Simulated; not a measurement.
# Pt⁺ in [Xe] 4f14 5d9: an all-electron calculation

Wanted: eigenvalues, radial structure and energy terms of the platinum ion Pt+.

Method: scalar-relativistic Kohn-Sham, HCTH/407, spin-unpolarised, spherical densities, finite nucleus. Code: a radial shooting solver on a logarithmic mesh, Libxc functionals.

### Step 1. What is computed

| Property | Result |
| --- | --- |
| element | platinum (Z = 78) |
| charge | +1 |
| electrons | 77 |
| configuration | [Xe] 4f14 5d9 |
| nuclear rms radius | 5.427 fm |

The outer shells:

Pt⁺
```
[Xe] core
4f [↑↓][↑↓][↑↓][↑↓][↑↓][↑↓][↑↓]
5d [↑↓][↑↓][↑↓][↑↓][↑ ]
```

### Step 2. Self-consistent calculation

The run's settings:

```text
Z 78
configuration [Xe] 4f14 5d9 6s0 6p0
relativity scalar-relativistic
functional hcth_407
spin unpolarised
nucleus finite rms 5.427 fm
c 137.035999084
```

**Question.** What will this run give?

**Answer**, as computed:

| quantity | value |
| --- | --- |
| total energy | -18419.9436 hartree |
| exchange-correlation share of it | 1.98 % |
| −T/E | 1.1145 |
| highest occupied level | 5d, -14.565 eV |
| most extended occupied level | 5d, <r> = 1.63 bohr |
| radius at density 0.001 e/bohr³ | 3.84 bohr |
| maxima of the radial density | 4 |
| ionisation energy, NIST | 18.6 (exp.) eV |

What this shows: The radial density shows 4 maxima for 5 occupied principal shells; where shells overlap, one shows as a shoulder or not at all. Relativity lifts −T/E to 1.114. The top level binds by 14.565 eV, 78 % of the NIST ionisation energy of 18.6 eV; the potential of a semilocal functional falls off too fast, so its top eigenvalue is too shallow. Spin polarisation and multiplet splitting are left out. Spin-orbit splitting is averaged out at the scalar-relativistic level.

**Sources of the measured values.**

From NIST: ionisation energy of Pt⁺ 18.56 ± 0.12 eV.

Time and hardware: the run behind this took 0.14 s on one thread (processor not recorded).
